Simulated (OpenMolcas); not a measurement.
# Au⁶⁺ among point charges: CASSCF and CASPT2 levels and susceptibility

How does a field of 4 point charges split the states of Au⁶⁺, and what χT follows?

Method: state-averaged CASSCF and CASPT2, spin-orbit coupling by RASSI with atomic mean-field integrals. Code: OpenMolcas 26.06.

### Step 1. The atom as given

- Species: Au⁶⁺ (gold, Z = 79, 73 electrons)
- Basis: ANO-RCC-VDZP [7s6p4d2f], 59 functions
- Scalar Hamiltonian: DKH2, point nucleus
- Inactive shells: 1s 2s 2p 3s 3p 3d 4s 4p 4d 4f 5s 5p
- Active space: 5 electrons in 5 orbitals (5d)
- Some configurations of this space: 5d5
- Orbitals: optimised for each spin and parity, averaged over all roots

Outer shells as boxes (Hund's rule):

5d5
```
5d [↑ ][↑ ][↑ ][↑ ][↑ ]
```

The ion sits among 4 point charges of -2.5 e arranged as a square (D4h), 2.18 Å from the ion.

The work runs as a chain of OpenMolcas steps in one folder; each step below is one input file. Labels, J, g values, rates, χT and fits are worked out afterwards by a script from the matrices that RASSI stores. The input lists half of the charges; inversion (Group=XYZ) makes the rest.

### Step 2. One- and two-electron integrals

Input file a.inp:

```
&GATEWAY
Coord
1

Au 0.0 0.0 0.0
Basis=ANO-RCC-VDZP
Group=XYZ
NoMove
AngMom=0.0 0.0 0.0
AMFI
XField
2 Angstrom 0
2.180000 0.000000 0.000000 -2.500000
0.000000 2.180000 0.000000 -2.500000
&SEWARD
```

The run is started by

```bash
$ OMP_NUM_THREADS=1 MOLCAS_MEM=1689 MOLCAS_PROJECT=a pymolcas a.inp > a.log
```

Log:

```text
Basis set label: AU.ANO-RCC...7S6P4D2F.

      Electronic valence basis set:
      ------------------
      Associated Effective Charge  79.000000 au
      Associated Actual Charge     79.000000 au
      Nuclear Model: Point charge

      Shell  nPrim  nBasis  Cartesian Spherical Contaminant
         s      24       7        X
         p      21       6        X
         d      15       4                 X
         f      11       2                 X
                  Relativistic Douglas-Kroll-Hess integrals:
                    - DKH order of Hamiltonian: 2
                    - DKH order of Properties : 0
                  Atomic mean-field integrals
```

### Step 3. CASSCF: sextets of even parity, 1 root

Input file a.inp:

```
&RASSCF
FileOrb=start.orb
Symmetry=1
Spin=6
nActEl=5 0 0
Inactive=15 19
Ras2=5 0
CIRoot=1 1 1
SDav=1
CIMx=300
Iter=120 100
PrWF=0.3
OrbListing=Nothing
MaxOrb=0
>>> COPY $Project.JobIph JOB001
```

start.orb holds the contracted functions of the basis, ordered by shell, or the orbitals of the step before.

Log:

```text
Wave function specifications:
      -----------------------------

      Number of closed shell electrons          68
      Number of electrons in active shells       5
      Max number of holes in RAS1 space          0
      Max nr of electrons in RAS3 space          0
      Number of inactive orbitals               34
      Number of active orbitals                  5
      Number of secondary orbitals              20
      Spin quantum number                      2.5
      State symmetry                             1
Orbital specifications:
      -----------------------

      Symmetry species                           1   2
                                                ag  au
      Frozen orbitals                            0   0
      Inactive orbitals                         15  19
      Active orbitals                            5   0
      RAS1 orbitals                              0   0
      RAS2 orbitals                              5   0
      RAS3 orbitals                              0   0
      Secondary orbitals                         7  13
      Deleted orbitals                           0   0
      Number of basis functions                 27  32
      Number of CSFs                             1
      Number of root(s) required                 1
      Iter CI   SX   CI       RASSCF       Energy    max ROT     max BLB   max BLB  Level Ln srch  Step   QN
          iter iter root      energy       change     param      element    value   shift minimum  type update
 Nr of preliminary CI iterations:   1
      Total energies have been shifted. Add               -18000.00 au
        1   1    8    1  -998.50755199    0.00E+00   2.46E-01*  20  27 1  7.33E-01*  0.00   0.00    SX    NO
        2   1    7    1  -999.48694372   -9.79E-01*  4.02E-02   13  29 2 -1.28E-01*  0.00   0.00    SX    NO
        3   1    6    1  -999.51650030   -2.96E-02*  2.38E-03    9  25 2  1.24E-02*  0.00   0.00    SX    NO
        4   1    6    1  -999.51659669   -9.64E-05*  3.18E-04   19  25 2  2.13E-03*  0.00   0.00    SX    NO
        5   1    5    1  -999.51659902   -2.33E-06*  8.62E-05   13  29 2  3.89E-04*  0.00   0.81    QN   YES
        6   1    4    1  -999.51659921   -1.95E-07* -4.00E-06   19  22 2 -2.88E-05   0.00   1.02    QN   YES
        7   1    3    1  -999.51659921   -3.46E-10  -4.28E-07   19  22 2 -2.90E-06   0.00   1.07    QN   YES
      Convergence after  7 iterations
        8   1    3    1  -999.51659921    7.28E-12  -4.28E-07   18  24 2 -7.27E-08   0.00   1.07    QN   YES
      Natural orbitals and occupation numbers for root  1
      sym 1:   1.000000   1.000000   1.000000   1.000000   1.000000
::    RASSCF root number  1 Total energy: -18999.51659921
```

### Step 4. Reference wave functions, quartets of even parity, 24 roots

Input file a.inp:

```
&RASSCF
FileOrb=start.orb
Symmetry=1
Spin=4
nActEl=5 0 0
Inactive=15 19
Ras2=5 0
CIRoot=24 24 1
SDav=24
CIMx=300
Iter=120 100
PrWF=0.3
OrbListing=Nothing
MaxOrb=0
>>> COPY $Project.JobIph JOB002
```

Log, cut to the lines that bear on the results:

```text
[...]
      Number of active orbitals                  5
[...]
      Spin quantum number                      1.5
[...]
      Active orbitals                            5   0
[...]
      Number of CSFs                            24
      Number of root(s) required                24
[...]
      Convergence after  7 iterations
[...]
      Natural orbitals and occupation numbers for root  1
      sym 1:   1.000000   1.000000   1.840365   1.000000   0.159635
      Natural orbitals and occupation numbers for root  2
      sym 1:   1.010400   1.010578   0.985143   1.841524   0.152355
      Natural orbitals and occupation numbers for root  3
      sym 1:   0.152355   1.841524   0.985143   1.010578   1.010400
::    RASSCF root number  1 Total energy: -18999.40906461
::    RASSCF root number  2 Total energy: -18999.40548708
::    RASSCF root number  3 Total energy: -18999.40548708
[...]
::    RASSCF root number 21 Total energy: -18999.23803084
::    RASSCF root number 22 Total energy: -18999.23803084
::    RASSCF root number 23 Total energy: -18999.23694546
::    RASSCF root number 24 Total energy: -18999.21810308
```

### Step 5. CASSCF: doublets of even parity, 75 roots

Input file a.inp:

```
&RASSCF
FileOrb=start.orb
Symmetry=1
Spin=2
nActEl=5 0 0
Inactive=15 19
Ras2=5 0
CIRoot=75 75 1
SDav=75
CIMx=300
Iter=120 100
PrWF=0.3
OrbListing=Nothing
MaxOrb=0
>>> COPY $Project.JobIph JOB003
```

The run is started by

```bash
$ OMP_NUM_THREADS=1 MOLCAS_MEM=1689 MOLCAS_PROJECT=a pymolcas a.inp > a.log
```

Log, cut to the lines that bear on the results:

```text
[...]
      Number of active orbitals                  5
[...]
      Spin quantum number                      0.5
[...]
      Active orbitals                            5   0
[...]
      Number of CSFs                            75
      Number of root(s) required                75
[...]
      Convergence after  6 iterations
[...]
      Natural orbitals and occupation numbers for root  1
      sym 1:   0.291398   1.236548   1.236548   1.356580   0.878925
      Natural orbitals and occupation numbers for root  2
      sym 1:   0.215777   1.702217   0.994099   1.082399   1.005509
      Natural orbitals and occupation numbers for root  3
      sym 1:   0.215777   1.702217   1.005509   1.082399   0.994099
::    RASSCF root number  1 Total energy: -18999.33503718
::    RASSCF root number  2 Total energy: -18999.33449668
::    RASSCF root number  3 Total energy: -18999.33449668
[...]
::    RASSCF root number 27 Total energy: -18999.28983091
::    RASSCF root number 28 Total energy: -18999.28432801
::    RASSCF root number 29 Total energy: -18999.28432801
::    RASSCF root number 30 Total energy: -18999.27847326
```

### Step 6. RASSI: spin-orbit coupling between the states

Input file a.inp:

```
&RASSI
NrOfJobIphs=3 1 24 75
1
1 2 3 4 5 6 7 8 9 10 11 12 13 14 15 16 17 18 19 20 21 22 23 24
1 2 3 4 5 6 7 8 9 10 11 12 13 14 15 16 17 18 19 20 21 22 23 24 25 26 27
28 29 30 31 32 33 34 35 36 37 38 39 40 41 42 43 44 45 46 47 48 49 50 51
52 53 54 55 56 57 58 59 60 61 62 63 64 65 66 67 68 69 70 71 72 73 74 75
IphNames
JOB001
JOB002
JOB003
EJob
SpinOrbit
DIPRint=1.0
SOCoupling=1000.0
Subsets=2
Property=9
'ANGMOM' 1 'ANGMOM' 2 'ANGMOM' 3 'MLTPL  1' 1 'MLTPL  1' 2 'MLTPL  1' 3
'AMFI' 1 'AMFI' 2 'AMFI' 3
SOProperty=3
'ANGMOM' 1 'ANGMOM' 2 'ANGMOM' 3
```

Log:

```text
SPIN-FREE ENERGIES:
  (Shifted by EMIN (a.u.) =     -18999.5165992147)

 SF State       Relative EMIN(au)   Rel lowest level(eV)    D:o, cm**(-1)      L_eff

     1             0.0000000000        0.0000000000              0.0000         0.0
     2             0.1075346026        2.9261656056          23601.1173         3.4
     3             0.1111121354        3.0235152338          24386.2950         3.4
     4             0.1111121354        3.0235152338          24386.2950         3.4
     5             0.1227599764        3.3404691332          26942.7006         3.6
     6             0.1293086963        3.5186688805          28379.9785         2.9
     7             0.1293086963        3.5186688805          28379.9785         2.9
     8             0.1355277084        3.6878968203          29744.8938         3.6
     9             0.1438209206        3.9135666217          31565.0435         3.5
    10             0.1438209206        3.9135666217          31565.0435         3.5
    11             0.1452717498        3.9530456943          31883.4637         4.0
    12             0.1461114214        3.9758943234          32067.7504         4.0
    13             0.1636501793        4.4531482385          35917.0628         2.9
    14             0.1656829226        4.5084620000          36363.1984         2.7
    15             0.1760896378        4.7916431470          38647.2083         2.0
    16             0.1799248462        4.8960044864          39488.9393         1.9
    26             0.1815620323        4.9405545887          39848.2601         5.4
    27             0.1821025348        4.9552624119          39966.8867         5.5
    28             0.1821025348        4.9552624119          39966.8867         5.5
    29             0.1829297640        4.9777724637          40148.4425         5.5
    30             0.1849967778        5.0340187757          40602.0996         5.3
    31             0.1892729048        5.1503781182          41540.6010         5.3
    32             0.1892729048        5.1503781182          41540.6010         5.3
    33             0.1897585341        5.1635927645          41647.1843         5.2
    34             0.1924887084        5.2378845913          42246.3883         5.4
    17             0.1994304848        5.4267799505          43769.9321         1.8
    18             0.1994304848        5.4267799505          43769.9321         1.8
    35             0.1999546811        5.4410440584          43884.9799         4.7
    36             0.1999546811        5.4410440584          43884.9799         4.7
    37             0.2013209262        5.4782214811          44184.8361         4.5
    38             0.2019659442        5.4957733171          44326.4012         4.8
    39             0.2019659442        5.4957733171          44326.4012         4.8
    40             0.2020535268        5.4981565604          44345.6233         5.1
    41             0.2057966110        5.6000110707          45167.1353         4.0
    42             0.2057966110        5.6000110707          45167.1353         4.0
    43             0.2070749245        5.6347957519          45447.6927         5.3
    44             0.2080245577        5.6606365876          45656.1131         3.8
    45             0.2118514080        5.7647704898          46496.0097         3.6
    46             0.2120408346        5.7699250495          46537.5840         4.5
    47             0.2161970102        5.8830203506          47449.7591         4.4
Eigenvalues of complex Hamiltonian:
   -----------------------------------
  (Shifted by EMIN (a.u.) =     -18999.5165992147)

 SO State       Relative EMIN(au)   Rel lowest level(eV)    D:o, cm**(-1)     J-value

     1            -0.0392105557        0.0000000000              0.0000         2.5
     2            -0.0392105557        0.0000000000              0.0000         2.5
     3            -0.0363047416        0.0790712300            637.7525         2.1
     4            -0.0363047416        0.0790712300            637.7525         2.1
     5            -0.0323012732        0.1880111540           1516.4122         1.2
     6            -0.0323012732        0.1880111540           1516.4122         1.2
     7             0.0319379914        1.9360505949          15615.3011         2.6
     8             0.0319379914        1.9360505949          15615.3011         2.6
     9             0.0449166241        2.2892171838          18463.7818         2.6
    10             0.0449166241        2.2892171838          18463.7818         2.6
    11             0.0556787185        2.5820686904          20825.7885         2.7
    12             0.0556787185        2.5820686904          20825.7885         2.7
    13             0.0669687397        2.8892858172          23303.6617         3.4
    14             0.0669687397        2.8892858172          23303.6617         3.4
    15             0.0733075368        3.0617732746          24694.8669         3.4
    16             0.0733075368        3.0617732746          24694.8669         3.4
    17             0.0797370754        3.2367299324          26105.9875         3.5
    18             0.0797370754        3.2367299324          26105.9875         3.5
    19             0.0820429805        3.2994768079          26612.0752         1.7
    20             0.0820429805        3.2994768079          26612.0752         1.7
    21             0.0898451542        3.5117847678          28324.4543         3.3
    22             0.0898451542        3.5117847678          28324.4543         3.3
    23             0.0956371294        3.6693924427          29595.6460         3.2
    24             0.0956371294        3.6693924427          29595.6460         3.2
    25             0.0980219061        3.7342855220          30119.0440         3.0
    26             0.0980219061        3.7342855220          30119.0440         3.0
    27             0.0987387145        3.7537908722          30276.3652         3.0
    28             0.0987387145        3.7537908722          30276.3652         3.0
    29             0.1033013045        3.8779452718          31277.7380         3.9
    30             0.1033013045        3.8779452718          31277.7380         3.9
    31             0.1044912527        3.9103254133          31538.9014         3.5
    32             0.1044912527        3.9103254133          31538.9014         3.5
    33             0.1074121565        3.9898072528          32179.9657         2.6
    34             0.1074121565        3.9898072528          32179.9657         2.6
    35             0.1081894473        4.0109584149          32350.5613         4.3
    36             0.1081894473        4.0109584149          32350.5613         4.3
    37             0.1108828075        4.0842484795          32941.6856         3.4
    38             0.1108828075        4.0842484795          32941.6856         3.4
    39             0.1159400058        4.2218618534          34051.6123         2.5
    40             0.1159400058        4.2218618534          34051.6123         2.5
    41             0.1183579375        4.2876571269          34582.2869         4.1
Weights of the five most important spin-orbit-free states for each spin-orbit state.

 SO State  Total energy (au)           Spin-free states, spin, and weights
 -------------------------------------------------------------------------------------------------------
    1        -0.039211       1 2.5  0.7050   16 1.5  0.0764    8 1.5  0.0315    6 1.5  0.0285    7 1.5  0.0285
    2        -0.039211       1 2.5  0.7050   16 1.5  0.0764    8 1.5  0.0315    6 1.5  0.0285    7 1.5  0.0285
    3        -0.036305       1 2.5  0.7565   16 1.5  0.0492    8 1.5  0.0236   17 1.5  0.0190   18 1.5  0.0190
    4        -0.036305       1 2.5  0.7565   16 1.5  0.0492    8 1.5  0.0236   17 1.5  0.0190   18 1.5  0.0190
    5        -0.032301       1 2.5  0.8167   17 1.5  0.0385   18 1.5  0.0385    6 1.5  0.0168    7 1.5  0.0168
    6        -0.032301       1 2.5  0.8167   17 1.5  0.0385   18 1.5  0.0385    6 1.5  0.0168    7 1.5  0.0168
    7         0.031938       2 1.5  0.1823    1 2.5  0.1505    5 1.5  0.1082   44 0.5  0.0423    6 1.5  0.0410
    8         0.031938       2 1.5  0.1823    1 2.5  0.1505    5 1.5  0.1082   44 0.5  0.0423    6 1.5  0.0410
    9         0.044917       4 1.5  0.1695    3 1.5  0.1695    1 2.5  0.0950   13 1.5  0.0563    2 1.5  0.0503
   10         0.044917       4 1.5  0.1695    3 1.5  0.1695    1 2.5  0.0950   13 1.5  0.0563    2 1.5  0.0503
   11         0.055679       2 1.5  0.1605    6 1.5  0.1556    7 1.5  0.1556    3 1.5  0.1527    4 1.5  0.1527
   12         0.055679       2 1.5  0.1605    6 1.5  0.1556    7 1.5  0.1556    3 1.5  0.1527    4 1.5  0.1527
```

Time for these steps: 24 s (1 thread of Arm Neoverse V1, shared host).

States without spin-orbit coupling:

| state | degeneracy | E (cm-1) | free-ion L (%) |
| --- | --- | --- | --- |
| 6A1 | 1 | 0 | S (100) |
| 4B1 | 1 | 23601 | G (54) |
| 4E | 2 | 24386 | G (60) |
| 4B2 | 1 | 26943 | G (66) |
| 4E | 2 | 28380 | G (40) |
| 4A2 | 1 | 29745 | G (79) |
| 4E | 2 | 31565 | G (75) |
| 4A1 | 1 | 31883 | G (100) |
| 4A1 | 1 | 32068 | G (100) |
| 4B1 | 1 | 35917 | D (59) |
| 4B2 | 1 | 36363 | D (68) |
| 4A1 | 1 | 38647 | D (100) |
| 4A2 | 1 | 39489 | P (80) |
| 2A1 | 1 | 39848 | I (63) |
| 2E | 2 | 39967 | I (65) |
| 2B2 | 1 | 40148 | I (68) |
| 2A2 | 1 | 40602 | I (51) |
| 2E | 2 | 41541 | I (62) |
| 2A1 | 1 | 41647 | I (55) |
| 2B1 | 1 | 42246 | I (70) |
| 4E | 2 | 43770 | P (52) |
| 2E | 2 | 43885 | I (48) |
| 2B2 | 1 | 44185 | I (48) |
| 2E | 2 | 44326 | I (39) |

With spin-orbit coupling:

```json
{"E (cm-1)": "0.0", "Degeneracy": "2", "Label": "E1/2", "2S+1": "6", "g": "1.85 5.55 5.55"}
{"E (cm-1)": "637.8", "Degeneracy": "2", "Label": "E3/2", "2S+1": "6", "g": "0.94 0.94 5.44"}
{"E (cm-1)": "1516", "Degeneracy": "2", "Label": "E3/2", "2S+1": "6", "g": "0.96 0.96 9.38"}
{"E (cm-1)": "15615", "Degeneracy": "2", "Label": "E1/2", "2S+1": "4", "g": "0.50 3.48 3.48"}
{"E (cm-1)": "18464", "Degeneracy": "2", "Label": "E3/2", "2S+1": "4", "g": "1.57 1.57 1.61"}
{"E (cm-1)": "20826", "Degeneracy": "2", "Label": "E1/2", "2S+1": "4", "g": "1.88 3.60 3.60"}
{"E (cm-1)": "23304", "Degeneracy": "2", "Label": "E3/2", "2S+1": "4", "g": "0.94 3.71 3.71"}
{"E (cm-1)": "24695", "Degeneracy": "2", "Label": "E3/2", "2S+1": "4", "g": "1.19 3.94 3.94"}
{"E (cm-1)": "26106", "Degeneracy": "2", "Label": "E1/2", "2S+1": "4", "g": "0.46 0.46 6.62"}
{"E (cm-1)": "26612", "Degeneracy": "2", "Label": "E3/2", "2S+1": "4", "g": "1.01 1.01 3.32"}
{"E (cm-1)": "28324", "Degeneracy": "2", "Label": "E1/2", "2S+1": "4", "g": "0.36 1.03 1.03"}
{"E (cm-1)": "29596", "Degeneracy": "2", "Label": "E1/2", "2S+1": "4", "g": "0.52 0.52 10.29"}
{"E (cm-1)": "30119", "Degeneracy": "2", "Label": "E3/2", "2S+1": "4", "g": "1.34 2.93 2.93"}
{"E (cm-1)": "30276", "Degeneracy": "2", "Label": "E3/2", "2S+1": "4", "g": "1.14 1.14 2.82"}
{"E (cm-1)": "31278", "Degeneracy": "2", "Label": "E3/2", "2S+1": "4", "g": "1.27 1.27 3.79"}
{"E (cm-1)": "31539", "Degeneracy": "2", "Label": "E1/2", "2S+1": "4", "g": "0.02 1.24 1.24"}
{"E (cm-1)": "32180", "Degeneracy": "2", "Label": "E1/2", "2S+1": "4", "g": "1.32 1.32 4.94"}
{"E (cm-1)": "32351", "Degeneracy": "2", "Label": "E1/2", "2S+1": "4", "g": "0.69 3.49 3.49"}
{"E (cm-1)": "32942", "Degeneracy": "2", "Label": "E1/2", "2S+1": "4", "g": "0.36 3.11 3.11"}
{"E (cm-1)": "34052", "Degeneracy": "2", "Label": "E3/2", "2S+1": "4", "g": "0.27 0.27 10.37"}
{"E (cm-1)": "34582", "Degeneracy": "2", "Label": "E3/2", "2S+1": "4", "g": "0.79 0.79 4.87"}
{"E (cm-1)": "35108", "Degeneracy": "2", "Label": "E1/2", "2S+1": "4", "g": "1.37 1.37 5.43"}
{"E (cm-1)": "35994", "Degeneracy": "2", "Label": "E3/2", "2S+1": "4", "g": "1.90 1.90 6.97"}
{"E (cm-1)": "36832", "Degeneracy": "2", "Label": "E1/2", "2S+1": "4", "g": "0.05 0.96 0.96"}
```

The table of states holds 24 of 76 computed; the rest, higher up, is left out. Principal g values are given for doublets only; a zero marks a field direction without first-order Zeeman splitting.

Powder χT (cm³ K/mol): 2.04 at 2 K, 2.05 at 5 K, 2.07 at 10 K, 2.11 at 20 K, 2.22 at 50 K, 2.41 at 100 K, 2.59 at 150 K, 2.76 at 200 K, 2.91 at 250 K, 3.03 at 300 K.

Orbitals of the lowest block (energies include the constant potential of the surroundings):

| shell | space | energy (hartree) | mean occupation | ⟨r²⟩ (bohr²) |
| --- | --- | --- | --- | --- |
| 1s | inactive | -2976.8411 | 2.000 | 0.000362 |
| 2s | inactive | -531.9616 | 2.000 | 0.00591 |
| 2p | inactive | -462.4757 | 6.000 | 0.00497 |
| 3s | inactive | -128.7452 | 2.000 | 0.0385 |
| 3p | inactive | -108.1154 | 6.000 | 0.0394 |
| 3d | inactive | -84.9020 | 10.000 | 0.0329 |
| 4s | inactive | -29.9542 | 2.000 | 0.187 |
| 4p | inactive | -23.0303 | 6.000 | 0.212 |
| 4d | inactive | -14.3102 | 10.000 | 0.242 |
| 4f | inactive | -4.6490 | 14.000 | 0.293 |
| 5s | inactive | -5.4291 | 2.000 | 0.974 |
| 5p | inactive | -3.4080 | 6.000 | 1.22 |
| 5d | RAS2 |  | 5.000 | 1.91 |

(Part 1 of 2 ends here.)
